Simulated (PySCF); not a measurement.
# CrO3 (chromic anhydride): B3LYP/def2-SVP

Aim: the energy change on altering one bond length of CrO3 (chromic anhydride) at B3LYP/def2-SVP, from 2 runs. 

Program for the calculation: PySCF 2.14.0.

1 further run of the same task is left out (set aside as unsound or not needed). Runs told in other sessions of the task aren't counted.

## Step 1: Starting point

CrO3: 4 atoms, total charge 0, spin state singlet. SMILES: `[O]=[Cr](=[O])=[O]`. Geometry: a GFN2-xTB relaxation, a rough one for these elements and not checked as a minimum.

Bond lengths: O1–Cr2 1.558 Å, Cr2–O3 1.558 Å, Cr2–O4 1.558 Å. Angles: O1–Cr2–O3 112.0°, O1–Cr2–O4 111.9°, O3–Cr2–O4 112.0°.

## Step 2: The energy at B3LYP/def2-SVP

Input file run.py:

```python
from pyscf import gto, dft

molecule = gto.Mole()
molecule.atom = '''
O     -2.159050    -1.121231     1.437685
Cr     0.088553     0.481049     0.412716
O      2.597977    -1.058266     0.345555
O     -0.527460     1.698467    -2.195956
'''
molecule.charge = 0
molecule.verbose = 4
molecule.basis = 'def2-svp'
molecule.max_memory = 1860
molecule.unit = 'bohr'
molecule.build()

calc0 = dft.RKS(molecule, xc='b3lyp')
calc0.conv_tol = 1e-10
calc0.grids.level = 5
calc0.kernel()
if not calc0.converged:
    calc0 = calc0.newton().run(calc0.mo_coeff, calc0.mo_occ)

e_final = calc0.e_tot
print('Final energy', e_final)
```

The run is started by

```bash
$ OMP_NUM_THREADS=1 python run.py
```

Output:

```text
PySCF version 2.14.0

[INPUT] num. atoms = 4
[INPUT] num. electrons = 48
[INPUT] charge = 0
[INPUT] spin (= nelec alpha-beta = 2S) = 0
[INPUT] symmetry False subgroup None
[INPUT] Mole.unit = bohr
[INPUT] Symbol           X                Y                Z      unit          X                Y                Z       unit  Magmom
[INPUT]  1 O     -1.142520057237  -0.593329893377   0.760790138482 AA   -2.159050000000  -1.121231000000   1.437685000000 Bohr   0.0
[INPUT]  2 Cr     0.046860229559   0.254560168136   0.218399901782 AA    0.088553000000   0.481049000000   0.412716000000 Bohr   0.0
[INPUT]  3 O      1.374790222894  -0.560010250291   0.182859831119 AA    2.597977000000  -1.058266000000   0.345555000000 Bohr   0.0
[INPUT]  4 O     -0.279119811672   0.898790029900  -1.162049871383 AA   -0.527460000000   1.698467000000  -2.195956000000 Bohr   0.0

nuclear repulsion = 234.966171773153
number of shells = 29
number of NR pGTOs = 145
number of NR cGTOs = 73
basis = def2-svp
ecp = {}

******** <class 'pyscf.dft.rks.RKS'> ********
method = RKS
initial guess = minao
damping factor = 0
level_shift factor = 0
DIIS = <class 'pyscf.scf.diis.CDIIS'>
diis_start_cycle = 1
diis_space = 8
diis_damp = 0
SCF conv_tol = 1e-10
SCF conv_tol_grad = None
SCF max_cycles = 50
direct_scf = True
direct_scf_tol = 1e-13
XC library pyscf.dft.libxc version 7.0.0
    S. Lehtola, C. Steigemann, M. J.T. Oliveira, and M. A.L. Marques.,  SoftwareX 7, 1–5 (2018)
XC functionals = b3lyp
    P. J. Stephens, F. J. Devlin, C. F. Chabalowski, and M. J. Frisch.,  J. Phys. Chem. 98, 11623 (1994)
radial grids:
    Treutler-Ahlrichs [JCP 102, 346 (1995); DOI:10.1063/1.469408] (M4) radial grids

becke partition: Becke, JCP 88, 2547 (1988); DOI:10.1063/1.454033
pruning grids: <function nwchem_prune>
grids dens level: 5
symmetrized grids: False
atomic radii adjust function: <function treutler_atomic_radii_adjust>
small_rho_cutoff = 0
Set gradient conv threshold to 1e-05
Initial guess from minao.
tot grids = 174216
init E= -1269.87467584794
  HOMO = -0.462460733937228  LUMO = -0.313065471090927  gap/eV = 4.06525
cycle= 1 E= -1269.44417145004  delta_E= 0.431  |g|=  1.5  |ddm|= 3.16
  HOMO = -0.238096052613956  LUMO = -0.175283237138346  gap/eV = 1.70922
cycle= 2 E= -1259.206651136  delta_E= 10.2  |g|= 6.86  |ddm|= 4.35
  HOMO = -0.266560734867857  LUMO = -0.135979570514097  gap/eV = 3.55329
cycle= 3 E= -1269.65176168424  delta_E= -10.4  |g|= 0.906  |ddm|= 4.15
  HOMO = -0.348498072092054  LUMO = -0.225539703779194  gap/eV = 3.34587
cycle= 4 E= -1269.80380764594  delta_E= -0.152  |g|= 0.205  |ddm|= 0.596
  HOMO = -0.321319952199719  LUMO = -0.194647734459888  gap/eV = 3.44693
cycle= 5 E= -1269.81078390013  delta_E= -0.00698  |g|= 0.042  |ddm|= 0.149
  HOMO = -0.32137382046343  LUMO = -0.194575262155286  gap/eV = 3.45036
cycle= 6 E= -1269.81054065497  delta_E= 0.000243  |g|= 0.0524  |ddm|= 0.0498
  HOMO = -0.321640884388783  LUMO = -0.194699945546585  gap/eV = 3.45424
cycle= 7 E= -1269.81107912633  delta_E= -0.000538  |g|= 0.00963  |ddm|= 0.0342
  HOMO = -0.321888466323323  LUMO = -0.195119795971455  gap/eV = 3.44955
cycle= 8 E= -1269.81109412357  delta_E= -1.5e-05  |g|= 0.00247  |ddm|= 0.00459
  HOMO = -0.321877413427865  LUMO = -0.19518589731195  gap/eV = 3.44745
cycle= 9 E= -1269.81109413991  delta_E= -1.63e-08  |g|= 0.00226  |ddm|= 0.00178
  HOMO = -0.321871807437671  LUMO = -0.195207116152643  gap/eV = 3.44672
cycle= 10 E= -1269.81109507002  delta_E= -9.3e-07  |g|= 0.000639  |ddm|= 0.00133
  HOMO = -0.321864456432855  LUMO = -0.195226550494577  gap/eV = 3.44599
cycle= 11 E= -1269.81109513477  delta_E= -6.47e-08  |g|= 9.64e-05  |ddm|= 0.000285
  HOMO = -0.321863005419218  LUMO = -0.195232197302852  gap/eV = 3.44580
cycle= 12 E= -1269.81109513645  delta_E= -1.69e-09  |g|= 2.04e-06  |ddm|= 6.87e-05
  HOMO = -0.321862913469706  LUMO = -0.195232518199062  gap/eV = 3.44579
cycle= 13 E= -1269.81109513646  delta_E= -8.87e-12  |g|= 9.76e-07  |ddm|= 4.85e-06
  HOMO = -0.321862870136594  LUMO = -0.195232269386362  gap/eV = 3.44579
Extra cycle  E= -1269.81109513647  delta_E= -2.96e-12  |g|= 5.83e-06  |ddm|= 2.94e-06
converged SCF energy = -1269.81109513647
Final energy -1269.8110951364658
```

Run time: 12 s. Hardware: 1 thread of Arm Neoverse V2, shared host; peak memory 0.37 GiB.

## Step 3: The distorted shape

Input file input.py:

```python
from pyscf import gto, dft

molecule = gto.M(
    atom='O -1.320900 -0.720495 0.842136; Cr 0.046860 0.254560 0.218400; O 1.374790 -0.560010 0.182860; O -0.279120 0.898790 -1.162050',
    verbose=4,
    max_memory=1860,
    basis='def2-svp',
    charge=0,
)

myscf = dft.RKS(molecule)
myscf.xc = 'b3lyp'
myscf.grids.level = 5
myscf.conv_tol = 1e-10
myscf.kernel()
if not myscf.converged:
    myscf = myscf.newton().run(myscf.mo_coeff, myscf.mo_occ)

energy = myscf.e_tot
print('E(%s) = %.9f' % ('B3LYP', energy))
```

The run is started by

```bash
$ OMP_NUM_THREADS=1 python input.py
```

Output:

```text
PySCF version 2.14.0

[INPUT] num. atoms = 4
[INPUT] num. electrons = 48
[INPUT] charge = 0
[INPUT] spin (= nelec alpha-beta = 2S) = 0
[INPUT] symmetry False subgroup None
[INPUT] Mole.unit = angstrom
[INPUT] Symbol           X                Y                Z      unit          X                Y                Z       unit  Magmom
[INPUT]  1 O     -1.320900000000  -0.720495000000   0.842136000000 AA   -2.496139237938  -1.361538224119   1.591406399637 Bohr   0.0
[INPUT]  2 Cr     0.046860000000   0.254560000000   0.218400000000 AA    0.088552566197   0.481048682269   0.412716185605 Bohr   0.0
[INPUT]  3 O      1.374790000000  -0.560010000000   0.182860000000 AA    2.597976578791  -1.058265527018   0.345555319138 Bohr   0.0
[INPUT]  4 O     -0.279120000000   0.898790000000  -1.162050000000 AA   -0.527460355889   1.698466943498  -2.195956243051 Bohr   0.0

nuclear repulsion = 224.605374518841
number of shells = 29
number of NR pGTOs = 145
number of NR cGTOs = 73
basis = def2-svp
ecp = {}

******** <class 'pyscf.dft.rks.RKS'> ********
method = RKS
initial guess = minao
damping factor = 0
level_shift factor = 0
DIIS = <class 'pyscf.scf.diis.CDIIS'>
diis_start_cycle = 1
diis_space = 8
diis_damp = 0
SCF conv_tol = 1e-10
SCF conv_tol_grad = None
SCF max_cycles = 50
direct_scf = True
direct_scf_tol = 1e-13
XC library pyscf.dft.libxc version 7.0.0
    S. Lehtola, C. Steigemann, M. J.T. Oliveira, and M. A.L. Marques.,  SoftwareX 7, 1–5 (2018)
XC functionals = b3lyp
    P. J. Stephens, F. J. Devlin, C. F. Chabalowski, and M. J. Frisch.,  J. Phys. Chem. 98, 11623 (1994)
radial grids:
    Treutler-Ahlrichs [JCP 102, 346 (1995); DOI:10.1063/1.469408] (M4) radial grids

becke partition: Becke, JCP 88, 2547 (1988); DOI:10.1063/1.454033
pruning grids: <function nwchem_prune>
grids dens level: 5
symmetrized grids: False
atomic radii adjust function: <function treutler_atomic_radii_adjust>
small_rho_cutoff = 0
Set gradient conv threshold to 1e-05
[... 1 set-up line as earlier in the session ...]
tot grids = 174216
init E= -1269.66780742916
  HOMO = -0.434957772518092  LUMO = -0.316854187983548  gap/eV = 3.21376
cycle= 1 E= -1269.31821629519  delta_E= 0.35  |g|= 1.64  |ddm|= 3.06
  HOMO = -0.252174173627554  LUMO = -0.213912353389126  gap/eV = 1.04116
cycle= 2 E= -1255.39248619252  delta_E= 13.9  |g|= 6.77  |ddm|= 4.83
  HOMO = -0.25646630998892  LUMO = -0.141998224723348  gap/eV = 3.11484
cycle= 3 E= -1269.39353983925  delta_E=  -14  |g|= 1.23  |ddm|= 4.71
  HOMO = -0.247546042076142  LUMO = -0.20631223641031  gap/eV = 1.12203
cycle= 4 E= -1269.31836646791  delta_E= 0.0752  |g|= 1.49  |ddm|= 1.69
  HOMO = -0.345547847031903  LUMO = -0.248691919088304  gap/eV = 2.63558
cycle= 5 E= -1269.6471530505  delta_E= -0.329  |g|= 0.839  |ddm|= 1.34
  HOMO = -0.288564134968313  LUMO = -0.214152472319412  gap/eV = 2.02484
cycle= 6 E= -1269.72573778901  delta_E= -0.0786  |g|= 0.553  |ddm|= 0.657
  HOMO = -0.294401621290841  LUMO = -0.213607390332164  gap/eV = 2.19852
cycle= 7 E= -1269.73027468595  delta_E= -0.00454  |g|= 0.527  |ddm|= 0.0521
  HOMO = -0.294546586463442  LUMO = -0.213493950542316  gap/eV = 2.20555
cycle= 8 E= -1269.73149066401  delta_E= -0.00122  |g|= 0.52  |ddm|= 0.0174
  HOMO = -0.294366152175631  LUMO = -0.213652916736607  gap/eV = 2.19632
cycle= 9 E= -1269.73013909931  delta_E= 0.00135  |g|= 0.528  |ddm|= 0.00486
  HOMO = -0.309818748294492  LUMO = -0.208085142940873  gap/eV = 2.76831
cycle= 10 E= -1269.77767613846  delta_E= -0.0475  |g|= 0.0511  |ddm|= 0.246
  HOMO = -0.309017404356445  LUMO = -0.206531014039811  gap/eV = 2.78880
cycle= 11 E= -1269.77826889007  delta_E= -0.000593  |g|= 0.00558  |ddm|= 0.0483
  HOMO = -0.308553486244781  LUMO = -0.206069091432528  gap/eV = 2.78874
cycle= 12 E= -1269.77828724186  delta_E= -1.84e-05  |g|= 0.00372  |ddm|= 0.0135
  HOMO = -0.308404770361397  LUMO = -0.206315638248811  gap/eV = 2.77799
cycle= 13 E= -1269.77829318407  delta_E= -5.94e-06  |g|= 0.00156  |ddm|= 0.00808
  HOMO = -0.30843766802028  LUMO = -0.206273616210132  gap/eV = 2.78003
cycle= 14 E= -1269.77829337283  delta_E= -1.89e-07  |g|= 0.00185  |ddm|= 0.00237
  HOMO = -0.308361978091376  LUMO = -0.206271287780615  gap/eV = 2.77803
cycle= 15 E= -1269.77829424489  delta_E= -8.72e-07  |g|= 0.000185  |ddm|= 0.0026
  HOMO = -0.308360082401879  LUMO = -0.206273177075214  gap/eV = 2.77793
cycle= 16 E= -1269.7782942604  delta_E= -1.55e-08  |g|= 6.4e-05  |ddm|= 0.000408
  HOMO = -0.30836156630241  LUMO = -0.206275088826851  gap/eV = 2.77791
cycle= 17 E= -1269.77829425863  delta_E= 1.77e-09  |g|= 0.000122  |ddm|= 0.00012
  HOMO = -0.308360712413439  LUMO = -0.206274628148058  gap/eV = 2.77790
cycle= 18 E= -1269.77829426181  delta_E= -3.17e-09  |g|= 8.62e-06  |ddm|= 8.81e-05
  HOMO = -0.308361404143409  LUMO = -0.206274923286621  gap/eV = 2.77791
cycle= 19 E= -1269.77829426185  delta_E= -4.64e-11  |g|= 3.1e-06  |ddm|= 2.26e-05
  HOMO = -0.308360931972478  LUMO = -0.206274113578002  gap/eV = 2.77792
Extra cycle  E= -1269.77829426184  delta_E= 1.48e-11  |g|= 7.75e-06  |ddm|= 9.56e-06
converged SCF energy = -1269.77829426184
E(B3LYP) = -1269.778294262
```

Wall time 16 s (1 thread of Arm Neoverse V2, shared host); peak memory 0.37 GiB.

## Step 4: Outcome

At B3LYP/def2-SVP:

```
                                                          quantity           value
                                         first shape: total energy  -1269.81110 Eh
                                        first shape: dipole moment          3.46 D
                                          first shape: HOMO energy        -8.76 eV
                                          first shape: LUMO energy        -5.31 eV
                                        first shape: HOMO–LUMO gap         3.45 eV
                                     distorted shape: total energy  -1269.77829 Eh
                                    distorted shape: dipole moment          3.67 D
                                      distorted shape: HOMO energy        -8.39 eV
                                      distorted shape: LUMO energy        -5.61 eV
                                    distorted shape: HOMO–LUMO gap         2.78 eV
energy change with the O1–Cr2 bond stretched from 1.558 to 1.792 Å        0.893 eV
```

In words: With the O1–Cr2 bond stretched from 1.558 to 1.792 Å the energy rises by 0.89 eV (20.6 kcal/mol). The first shape isn't relaxed at this level, so the change isn't measured from a minimum. Mulliken charges (first shape) run from -0.35 on O3 to +1.05 on Cr2. Mulliken charges (distorted shape) run from -0.36 on O1 to +1.01 on Cr2; they depend strongly on the basis.
